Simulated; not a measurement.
# In3Se: energy over two strains, part 2 of 2

Aim: map the energy of In3Se (Pm-3m, No. 221; 4 atoms in the cell) over two coordinates, and find its wells, ridges and stiffness.

DFT PBE+D3(BJ), scalar-relativistic, plane waves, PAW.

## (8) Grid point (−7.5 %, 7.50 %)

input.yaml reads:

```yaml
crystal:
  lattice:
    - [5.0533710525, -0.1762803856, 0.0]
    - [-0.1762803856, 5.0533710525, 0.0]
    - [0.0, 0.0, 4.7008102814]
  atoms:
    - { symbol: In, position: [0.0, 0.5, 0.5] }
    - { symbol: In, position: [0.5, 0.0, 0.5] }
    - { symbol: In, position: [0.5, 0.5, 0.0] }
    - { symbol: Se, position: [0.0, 0.0, 0.0] }
basis:
  ecutwfc: 420
kpoints:
  mp_grid: { grid: [8, 8, 8] }
hamiltonian:
  xc: pbe
  pseudopotentials: { kind: paw, paw: { folder: soft_1 } }
  dispersion: d3bj
scf:
  occupations: { method: gaussian, width: 0.15 }
output:
  forces: true
  stress: true
  eigenvalues: true
  write_density: true
  write_potential: true
  elf: true
  volumetric_format: npy
```

Command:

```
$ dft run input.yaml --threads 2 --pin off --max-ram 4096MiB --backend cpu --events-out ev --progress --plain --runs-dir out
```

The log of the run, cut to the lines that bear on the results:

```text
Warning: RAYON_NUM_THREADS=2 ignored (pool sized by the plan → 2); use --threads N
[...]
Pseudopotentials: kind: paw
Pseudopotential: In, paw, valence charge 13, recommended cutoff 420 eV (normal), <dir>
Pseudopotential: Se, paw, valence charge 16, recommended cutoff 420 eV (normal), <dir>
Functional definition: PBE
[...]
Crystal: 4 atoms, lattice volume = 119.896 Å³
Basis set: ecut = 420 eV, 2357 PW (Γ), exchange–correlation on 72×72×64 points (8 copies of the dense FFT grid, shifted against one another)
Bands: 33, of which v1, the nominal top of the filled ones, is band 28 counted from 1 (27 counted from 0)
Symmetry: 8 space group operations
Space group: Cmmm (ITA 65), of the structure as read, at distance tolerance 4.9e-5 Å
k-points: 105 of 512
[...]
SCF iter   1: F=—  HF=-22265.626676 eV  |F-HF|=—  |Δ(HF+E_count)|=         —  Δρ=4.00e-2  dr2=5.49e0  ethr=3.10e-3  ⟨swp⟩=6.7  Hψ=13775  notcnv=0
[...]
SCF iter  10: F=-22264.416413 eV  HF=-22264.416413 eV  |F-HF|=1.30e-8  |Δ(HF+E_count)|=  4.87e-10  Δρ=2.59e-6  dr2=2.10e-8  ethr=1.82e-10  ⟨swp⟩=12.7  Hψ=25454  notcnv=0
[...]
SCF converged after 10 iterations
Free energy (F): -22264.416413 eV
[...]
E sigma→0 (E₀):  -22264.406407 eV
Entropy (-TS):   -0.020012 eV (-5.003 meV/atom)
Fermi energy:    7.879683 eV
[...]
--- Forces (eV/Å), atoms counted from 1 ---
  atom   1  In     0.00000000     0.00000000     0.00000000
  atom   2  In     0.00000000     0.00000000     0.00000000
  atom   3  In     0.00000000     0.00000000     0.00000000
  atom   4  Se    -0.00000000    -0.00000000     0.00000000
[...]
--- Stress (GPa, compression-positive) ---
       -4.110811       0.182288       0.000000
        0.182288      -4.110811       0.000000
        0.000000       0.000000      -3.727445
  P = ⅓ Tr σ = -3.9830 GPa (-39.830 kbar)
--- Band table (eV; the first three rows and the last of 105) ---
[...]
```

Wall time 7.8 s (2 threads of Intel Xeon 6975P-C (Granite Rapids), shared host); peak memory 0.62 GiB.

The maps below are laid out on this run's own conventional cell (a, b, c = 6.897, 7.396, 4.701 Å).

Density in a lattice plane of the grid's cell (edges 6.90 and 7.40 Å, at 0.000 of the third edge), which holds In and Se.

Ten even steps from ' ' (0.03 e/Å³) to '@' (64.62 e/Å³):
```
::                    ..                    
                                            
                                            
                                            
                                            
                                            
                                            
                                            
..                    ::                    
....                --@@--                ..
..                    ::                    
                                            
                                            
                                            
                                            
                                            
                                            
                                            
::                    ..                    
@@--                ......                --
```
Columns run along the first of these edges and rows up along the second, over one cell in 22 and 20 even steps from the bottom left corner. Atoms in the plane (fractional): In at (0.00, 0.50), In at (0.50, 0.00), Se at (0.00, 0.00), Se at (0.50, 0.50).

ELF in the same plane.

Ten even steps from '0' (0.02) to '9' (0.78):
```
4699732232000232237996
9999621233333332126999
9986311123333321113689
5542100011222110001245
1110000001111100000011
2211000124555421000112
3332111368999863111233
3333212699999996212333
0023223799646997322320
0013223898303898322310
0023223799646997322320
3333212699999996212333
3332111368999863111233
2211000124555421000112
1110000001111100000011
5542100011222110001245
9986311123333321113689
9999621233333332126999
4699732232000232237996
0389832231000132238983
```
Columns run along the first of these edges and rows up along the second, over one cell in 22 and 20 even steps from the bottom left corner. Atoms in the plane (fractional): In at (0.00, 0.50), In at (0.50, 0.00), Se at (0.00, 0.00), Se at (0.50, 0.50).

Both are smooth fields of the valence electrons: close to the nuclei they are not physical.

Maxima of ELF outside the ion cores: 0.79 in the shell around Se, 0.9 Å from Se.

That is 60 meV/atom from the zero.

## (9) Grid point (−7.5 %, 0.00 %)

input.yaml: that of step 8 with these lines changed.

```diff
@@ -2,4 +2,4 @@
   lattice:
-    - [5.0533710525, -0.1762803856, 0.0]
-    - [-0.1762803856, 5.0533710525, 0.0]
+    - [4.7008102814, -0.1762803856, 0.0]
+    - [-0.1762803856, 4.7008102814, 0.0]
     - [0.0, 0.0, 4.7008102814]
@@ -24,5 +24 @@
   eigenvalues: true
-  write_density: true
-  write_potential: true
-  elf: true
-  volumetric_format: npy
```

Command:

```
$ dft run input.yaml --threads 2 --pin off --max-ram 4096MiB --backend cpu --events-out ev --progress --plain --runs-dir out
```

The log of the run, cut to the lines that bear on the results:

```text
[...]
SCF converged after 9 iterations
Free energy (F): -22264.636300 eV
[...]
E sigma→0 (E₀):  -22264.627105 eV
Entropy (-TS):   -0.018390 eV (-4.597 meV/atom)
Fermi energy:    9.824804 eV
[...]
--- Forces (eV/Å), atoms counted from 1 ---
  atom   1  In     0.00000000    -0.00000000     0.00000000
  atom   2  In     0.00000000     0.00000000     0.00000000
  atom   3  In     0.00000000     0.00000000     0.00000000
  atom   4  Se    -0.00000000    -0.00000000     0.00000000
[...]
--- Stress (GPa, compression-positive) ---
        0.302267       0.914911       0.000000
        0.914911       0.302267       0.000000
        0.000000       0.000000      -0.085553
  P = ⅓ Tr σ = 0.1730 GPa (1.730 kbar)
--- Band table (eV; the first three rows and the last of 105) ---
[...]
```

Wall time 5 s (2 threads of Intel Xeon 6975P-C (Granite Rapids), shared host); peak memory 0.6 GiB.

That is 5 meV/atom from the zero.

## (10) The run at (−7.5 %, 3.75 %)

input.yaml: that of step 9 with these lines changed.

```diff
@@ -2,4 +2,4 @@
   lattice:
-    - [4.7008102814, -0.1762803856, 0.0]
-    - [-0.1762803856, 4.7008102814, 0.0]
+    - [4.877090667, -0.1762803856, 0.0]
+    - [-0.1762803856, 4.877090667, 0.0]
     - [0.0, 0.0, 4.7008102814]
```

Command:

```
$ dft run input.yaml --threads 2 --pin off --max-ram 4096MiB --backend cpu --events-out ev --progress --plain --runs-dir out
```

The log of the run, cut to the lines that bear on the results:

```text
Warning: RAYON_NUM_THREADS=2 ignored (pool sized by the plan → 2); use --threads N
[...]
Pseudopotentials: kind: paw
Pseudopotential: In, paw, valence charge 13, recommended cutoff 420 eV (normal), <dir>
Pseudopotential: Se, paw, valence charge 16, recommended cutoff 420 eV (normal), <dir>
Functional definition: PBE
[...]
Crystal: 4 atoms, lattice volume = 111.667 Å³
Basis set: ecut = 420 eV, 2207 PW (Γ), exchange–correlation on 72×72×64 points (8 copies of the dense FFT grid, shifted against one another)
Bands: 33, of which v1, the nominal top of the filled ones, is band 28 counted from 1 (27 counted from 0)
Symmetry: 8 space group operations
Space group: Cmmm (ITA 65), of the structure as read, at distance tolerance 4.8e-5 Å
k-points: 105 of 512
[...]
SCF iter   1: F=—  HF=-22265.823754 eV  |F-HF|=—  |Δ(HF+E_count)|=         —  Δρ=4.11e-2  dr2=5.28e0  ethr=3.10e-3  ⟨swp⟩=6.9  Hψ=13960  notcnv=0
[...]
SCF iter   9: F=-22264.583930 eV  HF=-22264.583930 eV  |F-HF|=2.69e-8  |Δ(HF+E_count)|=   3.50e-7  Δρ=5.81e-6  dr2=7.01e-8  ethr=1.82e-10  ⟨swp⟩=7.6  Hψ=17216  notcnv=0
[...]
SCF converged after 9 iterations
Free energy (F): -22264.583930 eV
[...]
E sigma→0 (E₀):  -22264.574282 eV
Entropy (-TS):   -0.019297 eV (-4.824 meV/atom)
Fermi energy:    8.811463 eV
[...]
--- Forces (eV/Å), atoms counted from 1 ---
  atom   1  In     0.00000000     0.00000000     0.00000000
  atom   2  In     0.00000000     0.00000000     0.00000000
  atom   3  In     0.00000000     0.00000000     0.00000000
  atom   4  Se    -0.00000000    -0.00000000     0.00000000
[...]
--- Stress (GPa, compression-positive) ---
       -2.300092       0.440783       0.000000
        0.440783      -2.300092       0.000000
        0.000000       0.000000      -2.404917
  P = ⅓ Tr σ = -2.3350 GPa (-23.350 kbar)
--- Band table (eV; the first three rows and the last of 105) ---
[...]
```

Run time: 6.2 s. Hardware: 2 threads of Intel Xeon 6975P-C (Granite Rapids), shared host; peak memory 0.59 GiB.

That is 18 meV/atom from the zero.

## (11) Grid point (−7.5 %, 11.25 %)

input.yaml: that of step 10 with these lines changed.

```diff
@@ -2,4 +2,4 @@
   lattice:
-    - [4.877090667, -0.1762803856, 0.0]
-    - [-0.1762803856, 4.877090667, 0.0]
+    - [5.2296514381, -0.1762803856, 0.0]
+    - [-0.1762803856, 5.2296514381, 0.0]
     - [0.0, 0.0, 4.7008102814]
@@ -24 +24,5 @@
   eigenvalues: true
+  write_density: true
+  write_potential: true
+  elf: true
+  volumetric_format: npy
```

Command:

```
$ dft run input.yaml --threads 2 --pin off --max-ram 4096MiB --backend cpu --events-out ev --progress --plain --runs-dir out
```

The log of the run:

```text
[... 35 lines left out ...]
SCF 1 converged in 10 iterations: F = -22264.164973 eV  dr2 = 1.88e-8
SCF converged after 10 iterations
Free energy (F): -22264.164973 eV
Harris-Foulkes:  -22264.164973 eV  (|F-HF|=4.26e-9)
Internal energy: -22264.143814 eV  (E = F + TS)
E sigma→0 (E₀):  -22264.154394 eV
Entropy (-TS):   -0.021158 eV (-5.290 meV/atom)
Fermi energy:    7.038488 eV
--- Per-component energies (eV) ---
  E_band       = -584.044780
  E_kinetic    = 748.408796
  E_local      = -6220.032365  (includes V_loc(G=0)·N_el)
  E_nonlocal   = 625.997429
  E_hartree    = 2808.584936
  E_xc         = -513.671202
  E_vxc        = -356.659633  (∫ρ·V_xc dr)
  E_paw        = -14744.686384  (= ΣΔE_a)
  E_vpaw       = -998.928843  (= ΣTr[D̂ρ^β])
  E_aug_tail   = 0.000089  (compensation charges beyond the density's cutoff)
  E_ewald      = -4967.642164
  E_disp       = -1.102950  (pairwise vdW)
  E_smearing   = -0.021158  (= −TS)
  E_closure    = 0.000000  (closes the sum)
  Σ components = -22264.164973   (vs F -22264.164973, Δ=0.00e0)
--- Forces (eV/Å), atoms counted from 1 ---
  atom   1  In     0.00000000     0.00000000     0.00000000
  atom   2  In     0.00000000    -0.00000000    -0.00000000
  atom   3  In    -0.00000000    -0.00000000    -0.00000000
  atom   4  Se     0.00000000     0.00000000     0.00000000
  max |Σ_I F_I| component: 7.57e-29 eV/Å
--- Stress (GPa, compression-positive) ---
       -5.222579       0.069371      -0.000000
        0.069371      -5.222579      -0.000000
       -0.000000      -0.000000      -4.427041
  P = ⅓ Tr σ = -4.9574 GPa (-49.574 kbar)
--- Band table (eV; the first three rows and the last of 105) ---
  k-point 0: bands = ["-40.1749", "-40.1747", "-40.1643", "-40.1604", "-40.1578", "-7.6679", "-7.6448", "-7.6237", "-7.5991", "-7.5947", "-7.5048", "-7.4749", "-7.4272", "-7.4138", "-7.4075", "-7.3985", "-7.3715", "-7.3448", "-7.3405", "-7.3348", "-5.0704", "0.2976", "4.1786", "4.1929", "4.3198", "4.8626", "5.0184", "7.5272", "8.3850", "8.3953", "10.7864", "11.1512", "11.4020"]
  k-point 1: bands = ["-40.1749", "-40.1747", "-40.1643", "-40.1604", "-40.1578", "-7.6581", "-7.6357", "-7.6143", "-7.5943", "-7.5909", "-7.5062", "-7.4758", "-7.4286", "-7.4190", "-7.4089", "-7.3978", "-7.3743", "-7.3569", "-7.3516", "-7.3352", "-5.0503", "0.3286", "3.9093", "4.2409", "4.2799", "4.4145", "5.9346", "7.5505", "8.2307", "8.3439", "10.3636", "10.4794", "10.9654"]
  k-point 2: bands = ["-40.1749", "-40.1747", "-40.1643", "-40.1604", "-40.1578", "-7.6303", "-7.6097", "-7.5888", "-7.5822", "-7.5799", "-7.5126", "-7.4771", "-7.4345", "-7.4332", "-7.4146", "-7.3963", "-7.3890", "-7.3818", "-7.3798", "-7.3361", "-5.0001", "0.4112", "3.0492", "4.4090", "4.5192", "4.6803", "6.3666", "7.5196", "8.1190", "8.4068", "9.4267", "9.7357", "10.4569"]
  k-point 104: bands = ["-40.1749", "-40.1747", "-40.1643", "-40.1604", "-40.1578", "-7.6223", "-7.6198", "-7.6004", "-7.5990", "-7.5412", "-7.5144", "-7.4746", "-7.4700", "-7.4406", "-7.4136", "-7.3998", "-7.3908", "-7.3789", "-7.3575", "-7.3443", "-4.7463", "2.6256", "2.8065", "3.1687", "3.6649", "3.7026", "3.7545", "4.4503", "9.0692", "9.5609", "10.3067", "13.0280", "13.9978"]
```

It took 7.9 s on 2 threads of Intel Xeon 6975P-C (Granite Rapids), shared host; peak memory 0.64 GiB.

The maps below are laid out on this run's own conventional cell (a, b, c = 7.147, 7.645, 4.701 Å).

Density in a lattice plane of the grid's cell (edges 7.15 and 7.65 Å, at 0.000 of the third edge), which holds In and Se.

Ten even steps from ' ' (0.03 e/Å³) to '@' (64.62 e/Å³):
```
::                    ..                    
                                            
                                            
                                            
                                            
                                            
                                            
                                            
..                    ::                    
....                --@@--                ..
..                    ::                    
                                            
                                            
                                            
                                            
                                            
                                            
                                            
::                    ..                    
@@--                ......                --
```
Columns run along the first of these edges and rows up along the second, over one cell in 22 and 20 even steps from the bottom left corner. Atoms in the plane (fractional): In at (0.00, 0.50), In at (0.50, 0.00), Se at (0.00, 0.00), Se at (0.50, 0.50).

ELF in the same plane.

Ten even steps from '0' (0.02) to '9' (0.78):
```
4699731233000332137996
9999521233333332125999
9986310123333321013689
5532100011222110001235
1110000001111100000011
2211000123555321000112
3332101368999863101233
3333212599999995212333
0033213799646997312330
0023213898303898312320
0033213799646997312330
3333212599999995212333
3332101368999863101233
2211000123555321000112
1110000001111100000011
5532100011222110001235
9986310123333321013689
9999521233333332125999
4699731233000332137996
0389831232000232138983
```
Columns run along the first of these edges and rows up along the second, over one cell in 22 and 20 even steps from the bottom left corner. Atoms in the plane (fractional): In at (0.00, 0.50), In at (0.50, 0.00), Se at (0.00, 0.00), Se at (0.50, 0.50).

Both are smooth fields of the valence electrons: close to the nuclei they are not physical.

Outside the cores ELF peaks at 0.79 in the shell around Se, 0.9 Å from Se.

That is 123 meV/atom from the zero.

## (12) The map

45 points were computed, 36 more follow by symmetry. Energies in meV/atom, from the relaxed crystal:

```
equal normal strain along x and y (%) ↓, engineering shear strain xy (%) →  −30.0  −22.5  −15.0  −7.5  0.0  7.5  15.0  22.5  30.0
                                                                     15.00    175    185    189   186  184  186   189   185   175
                                                                     11.25    113    114    120   123  123  123   120   114   113
                                                                      7.50     78     63     61    60   60   60    61    63    78
                                                                      3.75     82     42     26    18   16   18    26    42    82
                                                                      0.00    136     63     24     5    0    5    24    63   136
                                                                     −3.75    253    136     66    30   20   30    66   136   253
                                                                     −7.50    466    280    171   110   92  110   171   280   466
                                                                    −11.25    830    533    362   267  236  267   362   533   830
                                                                    −15.00   1428    952    675   530  482  530   675   952  1428
```

The pressure (GPa) at each point:

```csv
"equal normal strain along x and y (%) ↓, engineering shear strain xy (%) →",−30.0,−22.5,−15.0,−7.5,0.0,7.5,15.0,22.5,30.0
15.00,−5.1,−4.8,−3.5,−2.1,−1.7,−2.1,−3.5,−4.8,−5.1
11.25,−4.2,−4.7,−4.9,−5.0,−5.0,−5.0,−4.9,−4.7,−4.2
7.50,−2.6,−3.4,−3.8,−4.0,−4.0,−4.0,−3.8,−3.4,−2.6
3.75,0.0,−1.3,−2.0,−2.3,−2.4,−2.3,−2.0,−1.3,0.0
0.00,3.5,1.8,0.7,0.2,0.0,0.2,0.7,1.8,3.5
−3.75,9.0,6.4,4.8,3.9,3.7,3.9,4.8,6.4,9.0
−7.50,17.6,13.3,10.8,9.5,9.1,9.5,10.8,13.3,17.6
−11.25,31.1,23.9,19.9,17.8,17.0,17.8,19.9,23.9,31.1
−15.00,52.4,40.6,33.6,29.9,28.9,29.9,33.6,40.6,52.4
```

## (13) Summary of results

What follows sums up all 2 parts.

| quantity | value |
| --- | --- |
| lowest point | (0.0 %, 0.00 %), 0 meV/atom |
| highest computed point | (−30.0 %, −15.00 %), 1428 meV/atom above the lowest |
| pressure (GPa) | −5.1 at (−30.0 %, 15.00 %) to 52.4 at (−30.0 %, −15.00 %); 0.0 at the lowest point |
| time for all points | 3.9 min on 2 threads, shared host |

What this shows: The lowest computed point is at (0.0 %, 0.00 %), which is the relaxed crystal itself. The highest computed point, (−30.0 %, −15.00 %), lies 1428 meV/atom above the lowest. The D3 coefficients switch with the coordination numbers inside this range, which puts artificial structure into the map. The log warns that the dispersion term switches its coefficients with the atoms' coordination near these geometries, so kinks or extra dips may come from it and not from the bonding. Spin polarisation is off in the runs that give these values; a magnetic solution could lie lower.
